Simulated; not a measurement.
# C2H4ClNOSi: Born-Oppenheimer dynamics

What does C2H4ClNOSi do in its first 20 fs at constant energy, with the temperature set to 300 K?

Program: an electronic-structure code, Gaussian basis. Level of theory: r2SCAN/def2-SVP with D4 dispersion. These are calculated values, not measurements.

### 1 The relaxed structure

An earlier PBE0-D4 in a triple-zeta def2 set relaxation fixed the geometry.

SMILES `CO[SiH](Cl)C#N`, 10 atoms, charge 0, spin multiplicity 1.

Atoms are counted from 1 here; the program's logs count them from 0.

Bond lengths: C1–O2 1.418 Å, C1–H7 1.089 Å, C1–H8 1.093 Å, C1–H9 1.094 Å, O2–Si3 1.611 Å, Si3–Cl4 2.037 Å, Si3–C5 1.852 Å, Si3–H10 1.467 Å, C5–N6 1.152 Å. Angles: O2–C1–H7 107.6°, O2–C1–H8 110.7°, O2–C1–H9 111.0°, H7–C1–H8 109.2°, H7–C1–H9 109.1°, H8–C1–H9 109.3°, C1–O2–Si3 126.3°, O2–Si3–Cl4 112.8°, O2–Si3–C5 108.9°, O2–Si3–H10 108.8°, Cl4–Si3–C5 105.5°, Cl4–Si3–H10 110.6°, C5–Si3–H10 110.3°, Si3–C5–N6 178.1°.

### 2 The run

Contents of in.yaml:

```yaml
crystal:
  periodic: [false, false, false]
  atoms:
    - {symbol: C, position_ang: [-0.375813, -1.182631, 0.988676]}
    - {symbol: O, position_ang: [0.765695, -0.626733, 0.356942]}
    - {symbol: Si, position_ang: [0.762371, 0.443249, -0.847730]}
    - {symbol: Cl, position_ang: [-0.143168, -0.265733, -2.528670]}
    - {symbol: C, position_ang: [-0.230977, 1.919689, -0.335906]}
    - {symbol: N, position_ang: [-0.846905, 2.826222, 0.017933]}
    - {symbol: H, position_ang: [-0.027666, -1.789958, 1.823321]}
    - {symbol: H, position_ang: [-0.932448, -1.815210, 0.292627]}
    - {symbol: H, position_ang: [-1.034751, -0.396774, 1.368888]}
    - {symbol: H, position_ang: [2.146663, 0.836579, -1.133279]}
basis:
  gaussian: {orbitals: def2-SVP}
hamiltonian: {xc: {name: r2SCAN}, dispersion: d4}
md: {timestep: 1 fs, n_steps: 20, ensemble: nve, temperature: 300, initial_velocities: maxwell_boltzmann, seed: 368}
```

Started as:

```
dft run in.yaml --threads 4 --pin off --events-out ev --progress --plain --max-ram 10444MiB
```

The log of the run:

```text
Functional definition: r2SCAN
  name "r2SCAN"
  cite "Furness, Kaplan, Ning, Perdew & Sun, J. Phys. Chem. Lett. 11, 8208 (2020) doi:10.1021/acs.jpclett.0c02405"
  cite "Furness, Kaplan, Ning, Perdew & Sun, J. Phys. Chem. Lett. 11, 9248 (2020) doi:10.1021/acs.jpclett.0c03077"
  parent r2scan
  parameter k0 = 0.174
  parameter k1 = 0.065
  parameter a1 = 4.9479
  exchange = r2scan_x(k0 = k0, k1 = k1, a1 = a1)
  correlation = r2scan_c
1254 factors; their error is unknown
mean field evaluation 1: about -26055.6541 eV, gradient 5.7e1 eV
mean field evaluation 2: about -26036.0321 eV, gradient 1.1e2 eV
mean field evaluation 4: about -26062.6597 eV, gradient 1.2e1 eV
mean field evaluation 8: about -26062.9399 eV, gradient 1.9e-1 eV
mean field evaluation 16: about -26062.8650 eV, gradient 1.6e-4 eV
mean field -26062.86499756 eV, -957.7926226159 hartree, gradient 4.1e-5 eV, S^2 0.000000; 0 other end points of the search recorded, 0 dependent functions left out
the calculation of the forces begins
reference -26062.86500629 eV, -957.7926229367 hartree; 31, 31 occupied and 81, 81 virtual orbitals, 1254 factors
md step     0: t =     0.00 fs  T =   300.0 K  F+E_penalty+E_count = -26062.93033482 eV  E_kin = 0.310224 eV  conserved = -26062.62011082 eV  (28 SCF iters)
these checks for a lower state are left out or cut short: starts, cluster_reference, orbital_swaps, neighbouring_geometries, increment
1254 factors; their error is unknown
mean field -26062.84575742 eV, -957.7919155539 hartree, gradient 2.4e-5 eV, S^2 0.000000; 0 other end points of the search recorded, 0 dependent functions left out
the calculation of the forces begins
reference -26062.84576615 eV, -957.7919158746 hartree; 31, 31 occupied and 81, 81 virtual orbitals, 1254 factors
md step     1: t =     1.00 fs  T =   282.2 K  F+E_penalty+E_count = -26062.91108937 eV  E_kin = 0.291779 eV  conserved = -26062.61931062 eV  (31 SCF iters, 3 dispersion substeps)
these checks for a lower state are left out or cut short: starts, cluster_reference, orbital_swaps, neighbouring_geometries, increment
1254 factors; their error is unknown
mean field evaluation 32: about -26062.8164 eV, gradient 2.4e-5 eV
mean field -26062.81643213 eV, -957.7908378692 hartree, gradient 2.4e-5 eV, S^2 0.000000; 0 other end points of the search recorded, 0 dependent functions left out
the calculation of the forces begins
reference -26062.81644086 eV, -957.7908381901 hartree; 31, 31 occupied and 81, 81 virtual orbitals, 1254 factors
md step     2: t =     2.00 fs  T =   254.3 K  F+E_penalty+E_count = -26062.88175110 eV  E_kin = 0.262921 eV  conserved = -26062.61883033 eV  (31 SCF iters, 3 dispersion substeps)
these checks for a lower state are left out or cut short: starts, cluster_reference, orbital_swaps, neighbouring_geometries, increment
1254 factors; their error is unknown
mean field -26062.78449842 eV, -957.7896643272 hartree, gradient 2.4e-5 eV, S^2 0.000000; 0 other end points of the search recorded, 0 dependent functions left out
the calculation of the forces begins
reference -26062.78450718 eV, -957.7896646489 hartree; 31, 31 occupied and 81, 81 virtual orbitals, 1254 factors
md step     3: t =     3.00 fs  T =   223.3 K  F+E_penalty+E_count = -26062.84979367 eV  E_kin = 0.230862 eV  conserved = -26062.61893146 eV  (31 SCF iters, 3 dispersion substeps)
these checks for a lower state are left out or cut short: starts, cluster_reference, orbital_swaps, neighbouring_geometries, increment
1254 factors; their error is unknown
mean field -26062.74946287 eV, -957.7883767944 hartree, gradient 2.5e-5 eV, S^2 0.000000; 0 other end points of the search recorded, 0 dependent functions left out
the calculation of the forces begins
reference -26062.74947165 eV, -957.7883771172 hartree; 31, 31 occupied and 81, 81 virtual orbitals, 1254 factors
md step     4: t =     4.00 fs  T =   189.3 K  F+E_penalty+E_count = -26062.81472584 eV  E_kin = 0.195802 eV  conserved = -26062.61892412 eV  (31 SCF iters, 3 dispersion substeps)
these checks for a lower state are left out or cut short: starts, cluster_reference, orbital_swaps, neighbouring_geometries, increment
1254 factors; their error is unknown
mean field -26062.71210541 eV, -957.7870039331 hartree, gradient 2.5e-5 eV, S^2 0.000000; 0 other end points of the search recorded, 0 dependent functions left out
the calculation of the forces begins
reference -26062.71211424 eV, -957.7870042574 hartree; 31, 31 occupied and 81, 81 virtual orbitals, 1254 factors
md step     5: t =     5.00 fs  T =   153.7 K  F+E_penalty+E_count = -26062.77733383 eV  E_kin = 0.158947 eV  conserved = -26062.61838674 eV  (32 SCF iters, 3 dispersion substeps)
these checks for a lower state are left out or cut short: starts, cluster_reference, orbital_swaps, neighbouring_geometries, increment
1254 factors; their error is unknown
mean field -26062.68062440 eV, -957.7858470273 hartree, gradient 2.5e-5 eV, S^2 0.000000; 0 other end points of the search recorded, 0 dependent functions left out
the calculation of the forces begins
reference -26062.68063326 eV, -957.7858473528 hartree; 31, 31 occupied and 81, 81 virtual orbitals, 1254 factors
md step     6: t =     6.00 fs  T =   123.9 K  F+E_penalty+E_count = -26062.74582329 eV  E_kin = 0.128135 eV  conserved = -26062.61768780 eV  (31 SCF iters, 3 dispersion substeps)
these checks for a lower state are left out or cut short: starts, cluster_reference, orbital_swaps, neighbouring_geometries, increment
1254 factors; their error is unknown
mean field evaluation 64: about -26062.6655 eV, gradient 3.7e-5 eV
mean field -26062.66553333 eV, -957.7852924408 hartree, gradient 2.6e-5 eV, S^2 0.000000; 0 other end points of the search recorded, 0 dependent functions left out
the calculation of the forces begins
reference -26062.66554222 eV, -957.7852927673 hartree; 31, 31 occupied and 81, 81 virtual orbitals, 1254 factors
md step     7: t =     7.00 fs  T =   109.6 K  F+E_penalty+E_count = -26062.73071297 eV  E_kin = 0.113298 eV  conserved = -26062.61741531 eV  (30 SCF iters, 3 dispersion substeps)
these checks for a lower state are left out or cut short: starts, cluster_reference, orbital_swaps, neighbouring_geometries, increment
1254 factors; their error is unknown
mean field -26062.67088811 eV, -957.7854892251 hartree, gradient 2.5e-5 eV, S^2 0.000000; 0 other end points of the search recorded, 0 dependent functions left out
the calculation of the forces begins
reference -26062.67089701 eV, -957.7854895522 hartree; 31, 31 occupied and 81, 81 virtual orbitals, 1254 factors
md step     8: t =     8.00 fs  T =   114.4 K  F+E_penalty+E_count = -26062.73605963 eV  E_kin = 0.118269 eV  conserved = -26062.61779029 eV  (30 SCF iters, 3 dispersion substeps)
these checks for a lower state are left out or cut short: starts, cluster_reference, orbital_swaps, neighbouring_geometries, increment
1254 factors; their error is unknown
mean field -26062.69094950 eV, -957.7862264676 hartree, gradient 2.4e-5 eV, S^2 0.000000; 0 other end points of the search recorded, 0 dependent functions left out
the calculation of the forces begins
reference -26062.69095840 eV, -957.7862267949 hartree; 31, 31 occupied and 81, 81 virtual orbitals, 1254 factors
md step     9: t =     9.00 fs  T =   133.1 K  F+E_penalty+E_count = -26062.75611932 eV  E_kin = 0.137632 eV  conserved = -26062.61848768 eV  (31 SCF iters, 3 dispersion substeps)
these checks for a lower state are left out or cut short: starts, cluster_reference, orbital_swaps, neighbouring_geometries, increment
1254 factors; their error is unknown
mean field -26062.71517214 eV, -957.7871166333 hartree, gradient 2.4e-5 eV, S^2 0.000000; 0 other end points of the search recorded, 0 dependent functions left out
the calculation of the forces begins
reference -26062.71518105 eV, -957.7871169607 hartree; 31, 31 occupied and 81, 81 virtual orbitals, 1254 factors
md step    10: t =    10.00 fs  T =   156.1 K  F+E_penalty+E_count = -26062.78033780 eV  E_kin = 0.161437 eV  conserved = -26062.61890086 eV  (30 SCF iters, 3 dispersion substeps)
these checks for a lower state are left out or cut short: starts, cluster_reference, orbital_swaps, neighbouring_geometries, increment
1254 factors; their error is unknown
mean field -26062.73709542 eV, -957.7879222991 hartree, gradient 2.4e-5 eV, S^2 0.000000; 0 other end points of the search recorded, 0 dependent functions left out
the calculation of the forces begins
reference -26062.73710433 eV, -957.7879226265 hartree; 31, 31 occupied and 81, 81 virtual orbitals, 1254 factors
md step    11: t =    11.00 fs  T =   177.4 K  F+E_penalty+E_count = -26062.80224642 eV  E_kin = 0.183432 eV  conserved = -26062.61881439 eV  (31 SCF iters, 3 dispersion substeps)
these checks for a lower state are left out or cut short: starts, cluster_reference, orbital_swaps, neighbouring_geometries, increment
1254 factors; their error is unknown
mean field evaluation 96: about -26062.8223 eV, gradient 1.5e0 eV
mean field -26062.75717650 eV, -957.7886602651 hartree, gradient 2.3e-5 eV, S^2 0.000000; 0 other end points of the search recorded, 0 dependent functions left out
the calculation of the forces begins
reference -26062.75718542 eV, -957.7886605927 hartree; 31, 31 occupied and 81, 81 virtual orbitals, 1254 factors
md step    12: t =    12.00 fs  T =   196.8 K  F+E_penalty+E_count = -26062.82230004 eV  E_kin = 0.203509 eV  conserved = -26062.61879104 eV  (32 SCF iters, 3 dispersion substeps)
these checks for a lower state are left out or cut short: starts, cluster_reference, orbital_swaps, neighbouring_geometries, increment
1254 factors; their error is unknown
mean field -26062.77496766 eV, -957.7893140780 hartree, gradient 2.2e-5 eV, S^2 0.000000; 0 other end points of the search recorded, 0 dependent functions left out
the calculation of the forces begins
reference -26062.77497658 eV, -957.7893144060 hartree; 31, 31 occupied and 81, 81 virtual orbitals, 1254 factors
md step    13: t =    13.00 fs  T =   213.5 K  F+E_penalty+E_count = -26062.84005485 eV  E_kin = 0.220755 eV  conserved = -26062.61929987 eV  (31 SCF iters, 3 dispersion substeps)
these checks for a lower state are left out or cut short: starts, cluster_reference, orbital_swaps, neighbouring_geometries, increment
1254 factors; their error is unknown
mean field -26062.78311821 eV, -957.7896136054 hartree, gradient 2.2e-5 eV, S^2 0.000000; 0 other end points of the search recorded, 0 dependent functions left out
the calculation of the forces begins
reference -26062.78312715 eV, -957.7896139340 hartree; 31, 31 occupied and 81, 81 virtual orbitals, 1254 factors
md step    14: t =    14.00 fs  T =   220.9 K  F+E_penalty+E_count = -26062.84816670 eV  E_kin = 0.228408 eV  conserved = -26062.61975880 eV  (31 SCF iters, 3 dispersion substeps)
these checks for a lower state are left out or cut short: starts, cluster_reference, orbital_swaps, neighbouring_geometries, increment
1254 factors; their error is unknown
mean field -26062.77549212 eV, -957.7893333518 hartree, gradient 2.1e-5 eV, S^2 0.000000; 0 other end points of the search recorded, 0 dependent functions left out
the calculation of the forces begins
reference -26062.77550108 eV, -957.7893336810 hartree; 31, 31 occupied and 81, 81 virtual orbitals, 1254 factors
md step    15: t =    15.00 fs  T =   213.8 K  F+E_penalty+E_count = -26062.84050473 eV  E_kin = 0.221093 eV  conserved = -26062.61941143 eV  (31 SCF iters, 3 dispersion substeps)
these checks for a lower state are left out or cut short: starts, cluster_reference, orbital_swaps, neighbouring_geometries, increment
1254 factors; their error is unknown
mean field evaluation 128: about -26062.7576 eV, gradient 4.1e-4 eV
mean field -26062.75760619 eV, -957.7886760559 hartree, gradient 2.2e-5 eV, S^2 0.000000; 0 other end points of the search recorded, 0 dependent functions left out
the calculation of the forces begins
reference -26062.75761516 eV, -957.7886763854 hartree; 31, 31 occupied and 81, 81 virtual orbitals, 1254 factors
md step    16: t =    16.00 fs  T =   197.4 K  F+E_penalty+E_count = -26062.82258772 eV  E_kin = 0.204089 eV  conserved = -26062.61849885 eV  (32 SCF iters, 3 dispersion substeps)
these checks for a lower state are left out or cut short: starts, cluster_reference, orbital_swaps, neighbouring_geometries, increment
1254 factors; their error is unknown
mean field -26062.74317486 eV, -957.7881457141 hartree, gradient 2.2e-5 eV, S^2 0.000000; 0 other end points of the search recorded, 0 dependent functions left out
the calculation of the forces begins
reference -26062.74318382 eV, -957.7881460436 hartree; 31, 31 occupied and 81, 81 virtual orbitals, 1254 factors
md step    17: t =    17.00 fs  T =   183.9 K  F+E_penalty+E_count = -26062.80812958 eV  E_kin = 0.190208 eV  conserved = -26062.61792154 eV  (31 SCF iters, 3 dispersion substeps)
these checks for a lower state are left out or cut short: starts, cluster_reference, orbital_swaps, neighbouring_geometries, increment
1254 factors; their error is unknown
mean field -26062.74089703 eV, -957.7880620057 hartree, gradient 2.3e-5 eV, S^2 0.000000; 0 other end points of the search recorded, 0 dependent functions left out
the calculation of the forces begins
reference -26062.74090599 eV, -957.7880623349 hartree; 31, 31 occupied and 81, 81 virtual orbitals, 1254 factors
1254 factors; their error is unknown
mean field evaluation 160: about -26062.7409 eV, gradient 4.6e-4 eV
mean field -26062.74089703 eV, -957.7880620057 hartree, gradient 2.3e-5 eV, S^2 0.000000; 1 other end points of the search recorded, 0 dependent functions left out
the calculation of the forces begins
reference -26062.74090599 eV, -957.7880623349 hartree; 31, 31 occupied and 81, 81 virtual orbitals, 1254 factors
md step    18: t =    18.00 fs  T =   181.4 K  F+E_penalty+E_count = -26062.80582888 eV  E_kin = 0.187611 eV  conserved = -26062.61821795 eV  (29 SCF iters, 3 dispersion substeps)
these checks for a lower state are left out or cut short: starts, cluster_reference, orbital_swaps, neighbouring_geometries, increment
1254 factors; their error is unknown
mean field -26062.74639640 eV, -957.7882641036 hartree, gradient 2.4e-5 eV, S^2 0.000000; 0 other end points of the search recorded, 0 dependent functions left out
the calculation of the forces begins
reference -26062.74640533 eV, -957.7882644320 hartree; 31, 31 occupied and 81, 81 virtual orbitals, 1254 factors
md step    19: t =    19.00 fs  T =   185.9 K  F+E_penalty+E_count = -26062.81131167 eV  E_kin = 0.192254 eV  conserved = -26062.61905798 eV  (32 SCF iters, 3 dispersion substeps)
these checks for a lower state are left out or cut short: starts, cluster_reference, orbital_swaps, neighbouring_geometries, increment
1254 factors; their error is unknown
mean field -26062.74723957 eV, -957.7882950897 hartree, gradient 2.5e-5 eV, S^2 0.000000; 0 other end points of the search recorded, 0 dependent functions left out
the calculation of the forces begins
reference -26062.74724849 eV, -957.7882954172 hartree; 31, 31 occupied and 81, 81 virtual orbitals, 1254 factors
1254 factors; their error is unknown
mean field evaluation 192: about -26062.7472 eV, gradient 4.0e-3 eV
mean field -26062.74723957 eV, -957.7882950897 hartree, gradient 2.5e-5 eV, S^2 0.000000; 1 other end points of the search recorded, 0 dependent functions left out
the calculation of the forces begins
reference -26062.74724849 eV, -957.7882954172 hartree; 31, 31 occupied and 81, 81 virtual orbitals, 1254 factors
md step    20: t =    20.00 fs  T =   186.3 K  F+E_penalty+E_count = -26062.81214865 eV  E_kin = 0.192606 eV  conserved = -26062.61954248 eV  (29 SCF iters, 3 dispersion substeps)
Total energy: -26062.81215757 eV, -957.7906807820 hartree
Atom 0 at    -0.365788    -1.186259     1.072251 Å, force    -1.210794    -0.049145    -1.330391 eV/Å
Atom 1 at     0.727243    -0.641710     0.357953 Å, force     0.546499     0.109629     0.370594 eV/Å
Atom 2 at     0.786084     0.445386    -0.872631 Å, force    -0.244012     0.138058     0.639008 eV/Å
Atom 3 at    -0.140594    -0.276263    -2.558514 Å, force    -0.099435     0.075561    -0.011442 eV/Å
Atom 4 at    -0.153971     1.998876    -0.323155 Å, force    -0.968039     0.332816     0.186281 eV/Å
Atom 5 at    -0.925026     2.809018     0.049393 Å, force     1.143697    -0.954281    -0.453017 eV/Å
Atom 6 at    -0.117616    -1.967714     1.805695 Å, force     0.620258     0.260955    -0.078732 eV/Å
Atom 7 at    -1.032756    -1.649818     0.313591 Å, force    -0.014084    -0.183748     0.323092 eV/Å
Atom 8 at    -0.983130    -0.406474     1.536958 Å, force     0.160809     0.223728     0.340858 eV/Å
Atom 9 at     2.192911     0.745887    -1.162318 Å, force     0.065099     0.046426     0.013749 eV/Å
Dipole moment:     0.194734    -0.513234     0.083202 e Å
```

Wall time 47 s (4 threads of Arm Neoverse V1, shared host).

### 3 Frames and traces

Step by step, with energies from the first frame:

```tsv
time (fs)	T (K)	potential (meV)	conserved (meV)	Si3–H10 (Å)
0.0	300	0.0	0.00	1.467
1.0	282	19.2	0.80	1.451
2.0	254	48.6	1.28	1.440
3.0	223	80.5	1.18	1.437
4.0	189	115.6	1.19	1.441
5.0	154	153.0	1.72	1.453
6.0	124	184.5	2.42	1.469
7.0	110	199.6	2.70	1.487
8.0	114	194.3	2.32	1.502
9.0	133	174.2	1.62	1.512
10.0	156	150.0	1.21	1.515
11.0	177	128.1	1.30	1.511
12.0	197	108.0	1.32	1.500
13.0	213	90.3	0.81	1.484
14.0	221	82.2	0.35	1.467
15.0	214	89.8	0.70	1.450
16.0	197	107.7	1.61	1.439
17.0	184	122.2	2.19	1.435
18.0	181	124.5	1.89	1.439
19.0	186	119.0	1.05	1.451
20.0	186	118.2	0.57	1.467
```

Positions (Å) and forces (eV/Å) at 20.0 fs:

```xyz
10

C    -0.366   -1.186    1.072   -1.211   -0.049   -1.330
O     0.727   -0.642    0.358    0.546    0.110    0.371
Si    0.786    0.445   -0.873   -0.244    0.138    0.639
Cl   -0.141   -0.276   -2.559   -0.099    0.076   -0.011
C    -0.154    1.999   -0.323   -0.968    0.333    0.186
N    -0.925    2.809    0.049    1.144   -0.954   -0.453
H    -0.118   -1.968    1.806    0.620    0.261   -0.079
H    -1.033   -1.650    0.314   -0.014   -0.184    0.323
H    -0.983   -0.406    1.537    0.161    0.224    0.341
H     2.193    0.746   -1.162    0.065    0.046    0.014
```

### 4 Outcome

| quantity | value |
| --- | --- |
| length | 20 steps of 1.0 fs |
| temperature, first and last frame | 300, 186 K |
| temperature, second half | mean 192 K, from 156 to 221 K |
| swing of the potential | 200 meV |
| largest change of the conserved energy | 2.70 meV |
| range of Si3–H10 | 1.435 to 1.515 Å |

In words: From 300 K at the start the temperature swings between 110 and 300 K: with 10 atoms it has no steady value yet; starting near a minimum, about half of the kinetic energy flows into the potential. The conserved energy moves by 2.70 meV, 1.4 % of the potential's swing, so the step is short enough for this stretch. Si3–H10 swings most, by 0.08 Å; no bond breaks. A run of 20 fs gives no averages.
